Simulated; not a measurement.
# C2H4F2O2Si: single points with varied inputs, part 2 of 2

Gaussian basis; the settings change from run to run. The steps go on from the part before.

## 7. r2SCAN0/def2-mTZVPP

Options: D3(BJ) dispersion.

Input file in.yaml:

```yaml
crystal:
  periodic: [false, false, false]
  atoms:
    - {symbol: C, position_ang: [0.795435, -0.770262, 1.638726]}
    - {symbol: C, position_ang: [0.551371, -0.390927, 0.218275]}
    - {symbol: O, position_ang: [1.233626, -0.687448, -0.723647]}
    - {symbol: O, position_ang: [-0.565661, 0.359422, 0.064979]}
    - {symbol: Si, position_ang: [-0.951557, 0.880971, -1.461122]}
    - {symbol: F, position_ang: [-2.211889, 1.801322, -1.230470]}
    - {symbol: F, position_ang: [-1.413406, -0.334108, -2.349629]}
    - {symbol: H, position_ang: [1.702730, -1.363749, 1.712754]}
    - {symbol: H, position_ang: [0.879309, 0.131123, 2.249019]}
    - {symbol: H, position_ang: [-0.059214, -1.335689, 2.015650]}
    - {symbol: H, position_ang: [0.104559, 1.652345, -2.114035]}
basis:
  gaussian: {orbitals: def2-mTZVPP}
hamiltonian: {xc: {name: r2SCAN0}, dispersion: d3bj}
```

Run with:

```
> dft run in.yaml --threads 2 --pin off --events-out ev --progress --plain --max-ram 32768MiB --backend cpu
```

Output, cut to the lines that bear on the results:

```text
Warning: the engine holds no damping parameters fitted to this dispersion correction and functional, so the run takes those fitted to r2scan0 beside the three-body term, which d3bj leaves out (hamiltonian.dispersion, under Limitations)
Functional definition: r2SCAN0
  name "r2SCAN0"
  cite "Bursch, Neugebauer, Ehlert & Grimme, J. Chem. Phys. 156, 134105 (2022) doi:10.1063/5.0086040"
  cite "Furness, Kaplan, Ning, Perdew & Sun, J. Phys. Chem. Lett. 11, 8208 (2020) doi:10.1021/acs.jpclett.0c02405"
  cite "Furness, Kaplan, Ning, Perdew & Sun, J. Phys. Chem. Lett. 11, 9248 (2020) doi:10.1021/acs.jpclett.0c03077"
  parent r2scan
[...]
1486 factors; their error is unknown
[...]
mean field -19546.99107573 eV, -718.3386726067 hartree, gradient 3.1e-5 eV, S^2 0.000000; 0 other end points of the search recorded, 0 dependent functions left out
reference -19546.99108381 eV, -718.3386729035 hartree; 32, 32 occupied and 149, 149 virtual orbitals, 1486 factors
Total energy: -19547.06256533 eV, -718.3412998012 hartree
```

Run time: 5.5 s. Hardware: 2 threads of AMD EPYC 7R13, shared host.

## 8. PBEsol/def2-TZVPP

This run has density fitting with def2-universal-jkfit, a point charge of 2.00 e beside it, D3(BJ) with three-body dispersion.

in.yaml, as its differences from that of step 7:

```diff
@@ -15,3 +15,3 @@
 basis:
-  gaussian: {orbitals: def2-mTZVPP}
-hamiltonian: {xc: {name: r2SCAN0}, dispersion: d3bj}
+  gaussian: {orbitals: def2-TZVPP, fitting: {mean_field: def2-universal-jkfit}, point_charges: [{charge: 2.00, position_ang: [4.435, -0.161, 0.878]}]}
+hamiltonian: {xc: {name: PBEsol}, dispersion: d3bjatm}
```

Run with:

```
> dft run in.yaml --threads 2 --pin off --events-out ev --progress --plain --max-ram 32768MiB --backend cuda --devices 0, --max-vram 18GiB
```

Output:

```text
Functional definition: PBEsol
  name "PBEsol"
  cite "Perdew et al., Phys. Rev. Lett. 100, 136406 (2008) doi:10.1103/PhysRevLett.100.136406"
  cite "Perdew, Burke & Ernzerhof, Phys. Rev. Lett. 77, 3865 (1996) doi:10.1103/PhysRevLett.77.3865"
  parent pbesol
  exchange = pbesol_x
  correlation = pbesol_c
658 factors; integrals over basis functions are off by at most 1.6e0 eV
mean field evaluation 1: about -19474.7191 eV, gradient 8.4e1 eV
mean field evaluation 2: about -19449.4052 eV, gradient 1.4e2 eV
mean field evaluation 4: about -19486.6918 eV, gradient 1.3e1 eV
mean field evaluation 8: about -19486.9717 eV, gradient 1.9e-1 eV
mean field evaluation 16: about -19486.9738 eV, gradient 1.3e-4 eV
mean field -19486.97378504 eV, -716.1330778551 hartree, gradient 4.1e-5 eV, S^2 0.000000; 0 other end points of the search recorded, 0 dependent functions left out
reference -19486.97382570 eV, -716.1330793490 hartree; 32, 32 occupied and 252, 252 virtual orbitals, 658 factors
Total energy: -19487.06070833 eV, -716.1362722271 hartree
```

It took 3.1 s on 1 × H100 (card shared with other runs) with 2 threads of AMD EPYC 7R13, shared host; peak host memory 0.77 GiB.

## 9. SVWN5/def2-TZVP

This run has charge -1, multiplicity 2, coordinates scaled by 1.25, relativity set to scalar.

Input file in.yaml:

```yaml
crystal:
  periodic: [false, false, false]
  atoms:
    - {symbol: C, position_ang: [0.994293, -0.962828, 2.048408]}
    - {symbol: C, position_ang: [0.689214, -0.488658, 0.272843]}
    - {symbol: O, position_ang: [1.542032, -0.859309, -0.904559]}
    - {symbol: O, position_ang: [-0.707076, 0.449278, 0.081224]}
    - {symbol: Si, position_ang: [-1.189446, 1.101213, -1.826402]}
    - {symbol: F, position_ang: [-2.764862, 2.251653, -1.538087]}
    - {symbol: F, position_ang: [-1.766758, -0.417635, -2.937036]}
    - {symbol: H, position_ang: [2.128413, -1.704687, 2.140942]}
    - {symbol: H, position_ang: [1.099136, 0.163904, 2.811273]}
    - {symbol: H, position_ang: [-0.074017, -1.669611, 2.519563]}
    - {symbol: H, position_ang: [0.130698, 2.065432, -2.642544]}
basis:
  gaussian: {orbitals: def2-TZVP}
total_charge: -1
magnetization: {spin_polarized: true, initial_magnetization: 1}
hamiltonian: {xc: {name: SVWN5}, pseudopotentials: {relativity: scalar}}
```

Run with:

```
> dft run in.yaml --threads 2 --pin off --events-out ev --progress --plain --max-ram 32768MiB --backend cpu
```

Output:

```text
Functional definition: SVWN5
  name "SVWN5"
  cite "Dirac, Proc. Camb. Phil. Soc. 26, 376 (1930) doi:10.1017/S0305004100016108"
  cite "Slater, Phys. Rev. 81, 385 (1951) doi:10.1103/PhysRev.81.385"
  cite "Vosko, Wilk & Nusair, Can. J. Phys. 58, 1200 (1980) doi:10.1139/p80-159"
  exchange = slater_x
  correlation = vwn5_c
1402 factors; their error is unknown
mean field evaluation 1: about -19447.5860 eV, gradient 3.9e1 eV
mean field evaluation 2: about -19364.2304 eV, gradient 1.3e2 eV
mean field evaluation 4: about -19452.2446 eV, gradient 1.7e1 eV
mean field evaluation 8: about -19453.6968 eV, gradient 3.7e0 eV
mean field evaluation 16: about -19453.7636 eV, gradient 2.2e-1 eV
mean field evaluation 32: about -19453.7637 eV, gradient 1.6e-4 eV
mean field -19453.76374153 eV, -714.9126312665 hartree, gradient 7.8e-6 eV, S^2 0.752180; 4 other end points of the search recorded, 0 dependent functions left out
reference -19453.76378776 eV, -714.9126329653 hartree; 33, 32 occupied and 214, 215 virtual orbitals, 1402 factors
Total energy: -19453.76378776 eV, -714.9126329653 hartree
Relativity: scalar
```

Run time: 7 s. Hardware: 2 threads of AMD EPYC 7R13, shared host.

⟨S²⟩ 0.752.

## 10. PBE0-DH/cc-pVDZ

Options: density fitting with cc-pVTZ-jkfit.

Input file in.yaml:

```yaml
crystal:
  periodic: [false, false, false]
  atoms:
    - {symbol: C, position_ang: [0.795435, -0.770262, 1.638726]}
    - {symbol: C, position_ang: [0.551371, -0.390927, 0.218275]}
    - {symbol: O, position_ang: [1.233626, -0.687448, -0.723647]}
    - {symbol: O, position_ang: [-0.565661, 0.359422, 0.064979]}
    - {symbol: Si, position_ang: [-0.951557, 0.880971, -1.461122]}
    - {symbol: F, position_ang: [-2.211889, 1.801322, -1.230470]}
    - {symbol: F, position_ang: [-1.413406, -0.334108, -2.349629]}
    - {symbol: H, position_ang: [1.702730, -1.363749, 1.712754]}
    - {symbol: H, position_ang: [0.879309, 0.131123, 2.249019]}
    - {symbol: H, position_ang: [-0.059214, -1.335689, 2.015650]}
    - {symbol: H, position_ang: [0.104559, 1.652345, -2.114035]}
basis:
  gaussian: {orbitals: cc-pVDZ, fitting: {mean_field: cc-pVTZ-jkfit}}
hamiltonian: {xc: {name: PBE0-DH}}
output: {forces: true}
```

The command is unchanged.

Output, cut to the lines that bear on the results:

```text
Functional definition: PBE0-DH
  name "PBE0-DH"
  cite "Brémond & Adamo, J. Chem. Phys. 135, 024106 (2011) doi:10.1063/1.3604569"
  cite "Perdew, Burke & Ernzerhof, Phys. Rev. Lett. 77, 3865 (1996) doi:10.1103/PhysRevLett.77.3865"
[...]
715 factors; integrals over basis functions are off by at most 1.6e-1 eV
[...]
mean field -19528.01269765 eV, -717.6412300763 hartree, gradient 1.3e-6 eV, S^2 0.000000; 0 other end points of the search recorded, 0 dependent functions left out
11 core orbitals not correlated: weight in the atoms' cores, before any rotation towards them, 1.000 or more for the frozen orbitals, at most 0.000 for the correlated occupied ones
reference -19528.01271598 eV, -717.6412307500 hartree; 21, 21 occupied and 90, 90 virtual orbitals, 715 factors
second order -36.48730685 eV of doubles, -0.00000000 eV of singles
[...]
Atom 1 at     0.551371    -0.390927     0.218275 Å, force    -0.012823    -0.002607     0.077595 eV/Å
Atom 2 at     1.233626    -0.687448    -0.723647 Å, force     0.034220    -0.002726    -0.116625 eV/Å
Atom 3 at    -0.565661     0.359422     0.064979 Å, force     0.195253    -0.321927     1.000183 eV/Å
Atom 4 at    -0.951557     0.880971    -1.461122 Å, force     1.676796     0.620364    -0.097498 eV/Å
Atom 5 at    -2.211889     1.801322    -1.230470 Å, force    -1.414374     1.033356     0.249493 eV/Å
Atom 6 at    -1.413406    -0.334108    -2.349629 Å, force    -0.521778    -1.393995    -1.028258 eV/Å
Atom 7 at     1.702730    -1.363749     1.712754 Å, force     0.142098    -0.089728    -0.009317 eV/Å
Atom 8 at     0.879309     0.131123     2.249019 Å, force     0.006522     0.129600     0.070755 eV/Å
Atom 9 at    -0.059214    -1.335689     2.015650 Å, force    -0.123443    -0.072053     0.035916 eV/Å
Atom 10 at     0.104559     1.652345    -2.114035 Å, force     0.071705     0.041601    -0.063165 eV/Å
Dipole moment:     0.185091     0.072569     0.473458 e Å
```

Wall time 6.5 s (2 threads of AMD EPYC 7R13, shared host).

Largest force 1.809 eV/Å, dipole 2.47 D.

## 11. The runs in one table

| level | charge | multiplicity | geometry | functions | energy (eV) | time |
| --- | --- | --- | --- | --- | --- | --- |
| HF/pcseg-2 | -1 | 2 | shaken | 270 | -19480.762 | 1.8 min |
| r2SCAN0/STO-3G | 0 | 1 | relaxed, point charge | 43 | -19288.816 | 1.7 s |
| r2SCANh/ANO-RCC-VTZP | 1 | 2 | shaken | 270 | -19559.565 | 46 s |
| wPBEh/def2-mTZVPP | 0 | 1 | scaled | 181 | -19540.066 | 3.6 s |
| B97/aug-cc-pVTZ | 0 | 1 | relaxed | 418 | -19549.762 | 21 s |
| r2SCAN0/def2-mTZVPP | 0 | 1 | relaxed | 181 | -19547.063 | 5.5 s |
| PBEsol/def2-TZVPP | 0 | 1 | relaxed, point charge | 284 | -19487.061 | 3.1 s |
| SVWN5/def2-TZVP | -1 | 2 | scaled | 247 | -19453.764 | 7 s |
| PBE0-DH/cc-pVDZ | 0 | 1 | relaxed | 122 | -19532.574 | 6.5 s |

## 12. Summary of results

What follows sums up all 2 parts.

| quantity | value |
| --- | --- |
| runs | 9 |
| quickest | r2SCAN0/STO-3G, 1.7 s |
| slowest | HF/pcseg-2, 1.8 min |
| spread of total energies, same state and geometry | 17.2 eV |
| dipole, same state and geometry | 2.47 to 2.52 D |

What this shows: HF/pcseg-2 took 61 times as long as r2SCAN0/STO-3G. The jobs differ in tasks and options as well as level. Total energies at one charge and spin differ by 17 eV between levels, so only differences within one level mean anything. At the PBE0-D4/def2-TZVP geometry and in the same state, runs without warnings or point charges leave forces up to 1.81 eV/Å (PBE0-DH/cc-pVDZ).
